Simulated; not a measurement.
**PbS: an energy map of one atom**

Aim: for PbS, map the energy of atom 2 (S) over a plane.

Method: DFT r2SCAN, scalar-relativistic, plane waves, PAW.

### 1 The system as given

It takes space group Fm-3m (No. 225, cubic). The conventional cell has a = 5.930 Å, b = 5.930 Å, c = 5.930 Å, α = 90.00°, β = 90.00°, γ = 90.00°. Pb (site symmetry m-3m) has 6 S at 2.96 Å in its first shell of neighbours. S (site symmetry m-3m) has 6 Pb at 2.96 Å in its first shell of neighbours.

Structure file:

```
CELL_PARAMETERS angstrom
0.00000 2.96500 2.96500
2.96500 0.00000 2.96500
2.96500 2.96500 0.00000
ATOMIC_POSITIONS crystal
Pb 0.00000 0.00000 0.00000
S 0.50000 0.50000 0.50000
```

No relaxation comes first: the listed cell is the starting point.

### 2 The reference cell

The reference gives a free energy of -12827.9976 eV, pressure 1.36 GPa, largest force 0.000 eV/Å and gap on the mesh 0.61 eV. It was computed beforehand with the settings of the runs below.

### 3 Setting up an energy map of one atom

Atom 2 (S) is moved by p along (1.000, 0.000, 0.000) and q along (0.000, 0.000, 1.000) (Å), all else fixed; its images in the other cells move with it. Points alike by symmetry are run once.

### 4 At p = -0.200, q = -0.200

File input.yaml:

```yaml
crystal:
  lattice:
    - [0.0, 2.965, 2.965]
    - [2.965, 0.0, 2.965]
    - [2.965, 2.965, 0.0]
  atoms:
    - { symbol: Pb, position: [0.0, 0.0, 0.0] }
    - { symbol: S, position: [0.5, 0.4325463744, 0.5] }
basis:
  ecutwfc: 500
kpoints:
  mp_grid: { grid: [8, 8, 8] }
hamiltonian:
  xc: r2scan
scf:
  occupations: { method: gaussian, width: 0.05 }
output:
  forces: true
  stress: true
  eigenvalues: true
```

The run is started by

```sh
dft run input.yaml --threads 1 --pin off --max-ram 2560MiB --backend cpu --events-out ev --progress --plain --runs-dir out
```

What it wrote:

```text
Warning: RAYON_NUM_THREADS=1 ignored (pool sized by the plan → 1); use --threads N
Engine: dft, aarch64-unknown-linux-gnu
Pseudopotentials: kind: paw
Pseudopotential: Pb, paw, valence charge 14, recommended cutoff 500 eV (meta_gga), Pb.paw
Pseudopotential: S, paw, valence charge 6, recommended cutoff 500 eV (meta_gga), S.paw
Functional definition: r2SCAN
  parameter k0 = 0.174
  parameter k1 = 0.065
  parameter a1 = 4.9479
  exchange = r2scan_x(k0 = k0, k1 = k1, a1 = a1)
  correlation = r2scan_c
Crystal: 2 atoms, lattice volume = 52.132 Å³
Basis set: ecut = 500 eV, 1363 PW (Γ), exchange–correlation on 128×128×128 points (64 copies of the dense FFT grid, shifted against one another)
Bands: 14, of which v1, the nominal top of the filled ones, is band 10 counted from 1 (9 counted from 0)
Symmetry: 4 space group operations
Space group: Imm2 (ITA 44), of the structure as read, at distance tolerance 3.7e-5 Å
k-points: 95 of 512 (time reversal used)
Non-local potential: Pb, projectors of the file, l = 0: 2, l = 1: 2, l = 2: 2, l = 3: 2
Non-local potential: S, projectors of the file, l = 0: 2, l = 1: 2, l = 2: 2
PAW form: soft (Blöchl's): semilocal exchange-correlation on the pseudo side does not see the compensation charge
PAW frozen core: Pb, regenerated for the run's functional (the file was generated under x = pbe(κ = 0.804, μ = 0.2195149727645171), c = pbe(β = 0.06672455060314922))
PAW frozen core: S, regenerated for the run's functional (the file was generated under x = pbe(κ = 0.804, μ = 0.2195149727645171), c = pbe(β = 0.06672455060314922))
PAW one-centre angular grid: Pb, 590 points (default); XC on 160 Gauss nodes
PAW one-centre angular grid: S, 302 points (default); XC on 160 Gauss nodes
Initial density: superposition of atomic densities (neutral atoms: chi_scale 0, normalization atom), corrected by the library's trained network
Initial wavefunctions: pseudopotential atomic-orbital guess
Functional: x = r2scan, c = r2scan; τ floored in thin density (d = 2e-4 eV/Å³)
SCF iter   1: F=—  HF=-12827.958733 eV  |F-HF|=—  |Δ(HF+E_count)|=         —  Δρ=6.18e-3  dr2=1.36e-2  dr2_τ=3.57e-3  ethr=1.77e-3  ⟨swp⟩=6.3  Hψ=8520  notcnv=0
preconditioner: auto → none  [insulator: Δε(μ)=0.716 eV  Ē_g=16.333 eV  σ=0.050 eV  W_gap=1.00  n_scr=14 (ndim 8)  ℏωp=23.0 eV  f_vac=0.000  D(μ)=0.00/eV (n_scr^D=0)  ε∞_Penn≈3.0]
SCF iter   2: F=—  HF=-12827.965877 eV  |F-HF|=—  |Δ(HF+E_count)|=   7.14e-3  Δρ=2.08e-3  dr2=2.07e-3  dr2_τ=1.30e-4  ethr=6.81e-5  ⟨swp⟩=2.0  Hψ=3420  notcnv=0
SCF iter   3: F=—  HF=-12827.965886 eV  |F-HF|=—  |Δ(HF+E_count)|=   9.28e-6  Δρ=9.42e-4  dr2=3.35e-4  dr2_τ=2.40e-5  ethr=1.04e-5  ⟨swp⟩=2.2  Hψ=1675  notcnv=0
SCF iter   4: F=—  HF=-12827.965868 eV  |F-HF|=—  |Δ(HF+E_count)|=   1.89e-5  Δρ=2.76e-4  dr2=3.84e-5  dr2_τ=3.79e-6  ethr=1.67e-6  ⟨swp⟩=2.7  Hψ=2080  notcnv=0
SCF iter   5: F=—  HF=-12827.965871 eV  |F-HF|=—  |Δ(HF+E_count)|=   3.68e-6  Δρ=5.24e-5  dr2=7.04e-7  dr2_τ=6.34e-8  ethr=1.92e-7  ⟨swp⟩=2.2  Hψ=1735  notcnv=0
SCF iter   6: F=—  HF=-12827.965872 eV  |F-HF|=—  |Δ(HF+E_count)|=   2.78e-7  Δρ=1.97e-5  dr2=1.45e-7  dr2_τ=6.77e-9  ethr=5.00e-10  ⟨swp⟩=7.0  Hψ=7325  notcnv=0
SCF iter   7: F=-12827.965872 eV  HF=-12827.965872 eV  |F-HF|=1.58e-9  |Δ(HF+E_count)|=   3.21e-8  Δρ=2.37e-6  dr2=4.67e-9  dr2_τ=1.55e-10  ethr=5.00e-10  ⟨swp⟩=5.1  Hψ=4893  notcnv=0
SCF 1 converged in 7 iterations: F = -12827.965872 eV  dr2 = 4.67e-9
SCF converged after 7 iterations
Free energy (F): -12827.965872 eV
Harris-Foulkes:  -12827.965872 eV  (|F-HF|=1.58e-9)
Internal energy: -12827.965872 eV  (E = F + TS)
E sigma→0 (E₀):  -12827.965872 eV
Fermi energy:    8.705405 eV
--- Per-component energies (eV) ---
  E_band       = -66.578324
  E_kinetic    = 393.826107
  E_local      = -1230.707288  (includes V_loc(G=0)·N_el)
  E_nonlocal   = 379.181701
  E_hartree    = 480.346044
  E_xc         = -301.023640
  E_vxc        = -240.598819  (∫ρ·V_xc dr)
  E_paw        = -11040.564265  (= ΣΔE_a)
  E_vpaw       = -343.902572  (= ΣTr[D̂ρ^β])
  E_aug_tail   = 0.000019  (compensation charges beyond the density's cutoff)
  E_vtau       = 14.930386  (kinetic-family band-sum trace: ∫τ·v_τ [+ j·A + Jᵃ·Aᵃ] dr)
  E_ewald      = -1509.880284
  E_core_change = 0.855736  (= ΣΔE_core)
  E_smearing   = -0.000000  (= −TS)
  E_closure    = -0.000000  (closes the sum)
  Σ components = -12827.965872   (vs F -12827.965872, Δ=0.00e0)
--- Forces (eV/Å), atoms counted from 1 ---
  atom   1  Pb    -0.23301643     0.00000000    -0.23301643
  atom   2  S      0.23301849     0.00000000     0.23301849
  max |Σ_I F_I| component: 2.05e-6 eV/Å
--- Stress (GPa, compression-positive) ---
        3.175216       0.000000       0.318518
        0.000000       1.543494       0.000000
        0.318518       0.000000       3.175216
  P = ⅓ Tr σ = 2.6313 GPa (26.313 kbar)
--- Band table (eV; the first three rows and the last of 95) ---
  k-point 0: bands = ["-9.1272", "-9.1175", "-9.1146", "-9.1107", "-9.1106", "-5.9876", "2.3178", "5.8397", "6.0365", "6.0558", "13.3439", "13.3651", "13.9388", "15.4187"]
  k-point 1: bands = ["-9.1269", "-9.1175", "-9.1164", "-9.1122", "-9.1052", "-5.8457", "1.7787", "5.9705", "6.0551", "6.3703", "12.3634", "12.9610", "13.2326", "15.2032"]
  k-point 2: bands = ["-9.1419", "-9.1278", "-9.1134", "-9.1007", "-9.0886", "-5.4534", "0.6777", "6.0622", "6.1088", "7.1302", "10.9113", "11.9224", "12.0722", "15.4467"]
  k-point 94: bands = ["-9.2919", "-9.1402", "-9.0838", "-9.0642", "-9.0559", "-4.2925", "0.9990", "2.9310", "4.5839", "4.9390", "11.8517", "14.3249", "14.5754", "15.1133"]
```

Wall time 22 s (1 thread of Arm Neoverse V1, shared host); peak memory 0.53 GiB.

### 5 Point p = -0.200, q = 0.000

input.yaml: that of step 4 with these lines changed.

```diff
@@ -7,3 +7,3 @@
     - { symbol: Pb, position: [0.0, 0.0, 0.0] }
-    - { symbol: S, position: [0.5, 0.4325463744, 0.5] }
+    - { symbol: S, position: [0.5337268128, 0.4662731872, 0.4662731872] }
 basis:
```

The run is started by

```sh
dft run input.yaml --threads 1 --pin off --max-ram 2560MiB --backend cpu --events-out ev --progress --plain --runs-dir out
```

What it wrote:

```text
Warning: RAYON_NUM_THREADS=1 ignored (pool sized by the plan → 1); use --threads N
[... 10 set-up lines as earlier in the session ...]
Crystal: 2 atoms, lattice volume = 52.132 Å³
Basis set: ecut = 500 eV, 1363 PW (Γ), exchange–correlation on 128×128×128 points (64 copies of the dense FFT grid, shifted against one another)
Bands: 14, of which v1, the nominal top of the filled ones, is band 10 counted from 1 (9 counted from 0)
Symmetry: 8 space group operations
Space group: I4mm (ITA 107), of the structure as read, at distance tolerance 3.7e-5 Å
k-points: 59 of 512 (time reversal used)
[... 10 set-up lines as earlier in the session ...]
SCF iter   1: F=—  HF=-12827.977846 eV  |F-HF|=—  |Δ(HF+E_count)|=         —  Δρ=6.17e-3  dr2=1.34e-2  dr2_τ=3.27e-3  ethr=1.77e-3  ⟨swp⟩=6.3  Hψ=5201  notcnv=0
preconditioner: auto → none  [insulator: Δε(μ)=0.862 eV  Ē_g=16.314 eV  σ=0.050 eV  W_gap=1.00  n_scr=14 (ndim 8)  ℏωp=23.0 eV  f_vac=0.000  D(μ)=0.00/eV (n_scr^D=0)  ε∞_Penn≈3.0]
SCF iter   2: F=—  HF=-12827.984530 eV  |F-HF|=—  |Δ(HF+E_count)|=   6.68e-3  Δρ=2.08e-3  dr2=2.02e-3  dr2_τ=1.15e-4  ethr=6.69e-5  ⟨swp⟩=2.0  Hψ=2124  notcnv=0
SCF iter   3: F=—  HF=-12827.984586 eV  |F-HF|=—  |Δ(HF+E_count)|=   5.67e-5  Δρ=8.94e-4  dr2=3.44e-4  dr2_τ=2.55e-5  ethr=1.01e-5  ⟨swp⟩=2.2  Hψ=1047  notcnv=0
SCF iter   4: F=—  HF=-12827.984540 eV  |F-HF|=—  |Δ(HF+E_count)|=   4.67e-5  Δρ=2.75e-4  dr2=3.85e-5  dr2_τ=3.86e-6  ethr=1.72e-6  ⟨swp⟩=2.4  Hψ=1218  notcnv=0
SCF iter   5: F=—  HF=-12827.984543 eV  |F-HF|=—  |Δ(HF+E_count)|=   3.36e-6  Δρ=5.94e-5  dr2=8.57e-7  dr2_τ=5.29e-8  ethr=1.92e-7  ⟨swp⟩=2.3  Hψ=1090  notcnv=0
SCF iter   6: F=—  HF=-12827.984544 eV  |F-HF|=—  |Δ(HF+E_count)|=   4.90e-7  Δρ=1.93e-5  dr2=1.76e-7  dr2_τ=7.92e-9  ethr=5.00e-10  ⟨swp⟩=7.0  Hψ=4552  notcnv=0
SCF iter   7: F=-12827.984544 eV  HF=-12827.984544 eV  |F-HF|=2.74e-9  |Δ(HF+E_count)|=   1.10e-8  Δρ=2.87e-6  dr2=6.77e-9  dr2_τ=2.17e-10  ethr=5.00e-10  ⟨swp⟩=5.1  Hψ=3071  notcnv=0
SCF 1 converged in 7 iterations: F = -12827.984544 eV  dr2 = 6.77e-9
SCF converged after 7 iterations
Free energy (F): -12827.984544 eV
Harris-Foulkes:  -12827.984544 eV  (|F-HF|=2.74e-9)
Internal energy: -12827.984544 eV  (E = F + TS)
E sigma→0 (E₀):  -12827.984544 eV
Fermi energy:    8.673182 eV
--- Per-component energies (eV) ---
  E_band       = -66.530105
  E_kinetic    = 393.465486
  E_local      = -1226.708731  (includes V_loc(G=0)·N_el)
  E_nonlocal   = 379.158263
  E_hartree    = 478.402704
  E_xc         = -300.959444
  E_vxc        = -240.485752  (∫ρ·V_xc dr)
  E_paw        = -11040.431410  (= ΣΔE_a)
  E_vpaw       = -343.677892  (= ΣTr[D̂ρ^β])
  E_aug_tail   = 0.000019  (compensation charges beyond the density's cutoff)
  E_vtau       = 14.913458  (kinetic-family band-sum trace: ∫τ·v_τ [+ j·A + Jᵃ·Aᵃ] dr)
  E_ewald      = -1511.767167
  E_core_change = 0.855736  (= ΣΔE_core)
  E_smearing   = -0.000000  (= −TS)
  E_closure    = -0.000000  (closes the sum)
  Σ components = -12827.984544   (vs F -12827.984544, Δ=0.00e0)
--- Forces (eV/Å), atoms counted from 1 ---
  atom   1  Pb    -0.18529674     0.00000000     0.00000000
  atom   2  S      0.18530285    -0.00000000    -0.00000000
  max |Σ_I F_I| component: 6.11e-6 eV/Å
--- Stress (GPa, compression-positive) ---
        3.070706       0.000000       0.000000
        0.000000       1.455219       0.000000
        0.000000       0.000000       1.455219
  P = ⅓ Tr σ = 1.9937 GPa (19.937 kbar)
--- Band table (eV; the first three rows and the last of 59) ---
  k-point 0: bands = ["-9.1439", "-9.1343", "-9.1343", "-9.1239", "-9.1227", "-5.9367", "2.2868", "5.9267", "6.0182", "6.0182", "13.5778", "13.5778", "13.9451", "15.4245"]
  k-point 1: bands = ["-9.1419", "-9.1342", "-9.1327", "-9.1246", "-9.1223", "-5.7999", "1.7731", "5.9815", "6.0563", "6.3943", "12.4905", "12.9277", "13.2174", "15.3354"]
  k-point 2: bands = ["-9.1482", "-9.1418", "-9.1362", "-9.1128", "-9.1082", "-5.4223", "0.7124", "6.0782", "6.1636", "7.1347", "10.9343", "11.7799", "11.9772", "15.5439"]
  k-point 58: bands = ["-9.2509", "-9.1233", "-9.1171", "-9.1171", "-9.0836", "-4.2051", "0.2142", "3.7348", "3.7348", "7.1510", "10.9655", "13.2018", "13.2018", "17.0932"]
```

It took 14 s on 1 thread of Arm Neoverse V1, shared host; peak memory 0.5 GiB.

[end of part 1 of 2]
